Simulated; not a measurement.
# SiTe4H: a trial structure relaxed

Aim: relax a trial structure of SiTe4H and see where it ends.

Program: an electronic-structure code. Level of theory: DFT PBE, scalar-relativistic, plane waves, PAW. These are calculated values, not measurements.

## Step 1: The starting structure

It takes space group P6/mmm (No. 191, hexagonal). The conventional cell has a = 4.253 Å, b = 4.253 Å, c = 8.422 Å, α = 90.00°, β = 90.00°, γ = 120.00°. Si (site symmetry 6/mmm) has 12 Te at 3.25 Å as nearest neighbours. Around Te (site symmetry 3m) lie 3 Te at 2.46 Å. H (site symmetry 6/mmm) is surrounded by 12 Te at 3.22 Å.

Structure file:

```cif
data_structure
_symmetry_space_group_name_H-M 'P6/mmm'
_symmetry_Int_Tables_number 191
_cell_length_a 4.2526
_cell_length_b 4.2526
_cell_length_c 8.4221
_cell_angle_alpha 90.000
_cell_angle_beta 90.000
_cell_angle_gamma 120.000
_cell_volume 131.90
loop_
_atom_site_label
_atom_site_type_symbol
_atom_site_symmetry_multiplicity
_atom_site_Wyckoff_symbol
_atom_site_fract_x
_atom_site_fract_y
_atom_site_fract_z
_atom_site_occupancy
Si1 Si 1 b 0.00000 0.00000 0.50000 1
Te1 Te 4 h 0.33333 0.66667 0.75316 1
H1 H 1 a 0.00000 0.00000 0.00000 1
```

The cell is invented: species swapped into a database cell of VCrB4 (P6/mmm, No. 191), with Si on the V sites, H on the Cr sites and Te on the B sites. Its size is a rough estimate.

## Step 2: A first look at the guess

File input.yaml:

```yaml
crystal:
  lattice:
    - [4.25256807, 0.0, 0.0]
    - [-2.12628404, 3.68283198, 0.0]
    - [0.0, 0.0, 8.42211998]
  atoms:
    - { symbol: Si, position: [0.0, 0.0, 0.5] }
    - { symbol: Te, position: [0.33333333, 0.66666667, 0.75315601] }
    - { symbol: Te, position: [0.33333333, 0.66666667, 0.24684399] }
    - { symbol: Te, position: [0.66666667, 0.33333333, 0.75315601] }
    - { symbol: Te, position: [0.66666667, 0.33333333, 0.24684399] }
    - { symbol: H, position: [0.0, 0.0, 0.0] }
basis:
  ecutwfc: 420
kpoints:
  mp_grid: { grid: [6, 6, 2] }
hamiltonian:
  xc: pbe
scf:
  occupations: { method: gaussian, width: 0.1 }
  lower_state_search: "off"
output:
  forces: true
  stress: true
  eigenvalues: true
```

Command:

```
$ dft run input.yaml --threads 1 --pin off --max-ram 2560MiB --backend cpu --events-out ev --progress --plain --runs-dir out
```

Standard output (excerpt; [...] marks lines left out):

```text
[...]
SCF converged after 8 iterations
Free energy (F): -28558.657932 eV
[...]
E sigma→0 (E₀):  -28558.641658 eV
Entropy (-TS):   -0.032548 eV (-5.425 meV/atom)
Fermi energy:    11.402524 eV
[...]
--- Forces (eV/Å), atoms counted from 1 ---
  atom   1  Si    -0.00000000     0.00000000     0.00000000
  atom   2  Te    -0.00000000    -0.00000000     0.02021445
  atom   3  Te     0.00000000    -0.00000000    -0.02021445
  atom   4  Te    -0.00000000     0.00000000     0.02021445
  atom   5  Te    -0.00000000     0.00000000    -0.02021445
  atom   6  H     -0.00000000     0.00000000     0.00000000
[...]
--- Stress (GPa, compression-positive) ---
       57.675660      -0.000000       0.000000
       -0.000000      57.675660      -0.000000
        0.000000      -0.000000      -4.080206
  P = ⅓ Tr σ = 37.0904 GPa (370.904 kbar)
--- Band table (eV; the first three rows and the last of 14) ---
[...]
```

Run time: 6.8 s. Hardware: 1 thread of Intel Xeon at 2.70GHz, shared host; peak memory 0.42 GiB.

From the probe: pressure 37.1 GPa, largest force 0.02 eV/Å, gap on this mesh none (metal). A guess like this is first relaxed loosely on the coarse mesh.

[end of part 1 of 4]
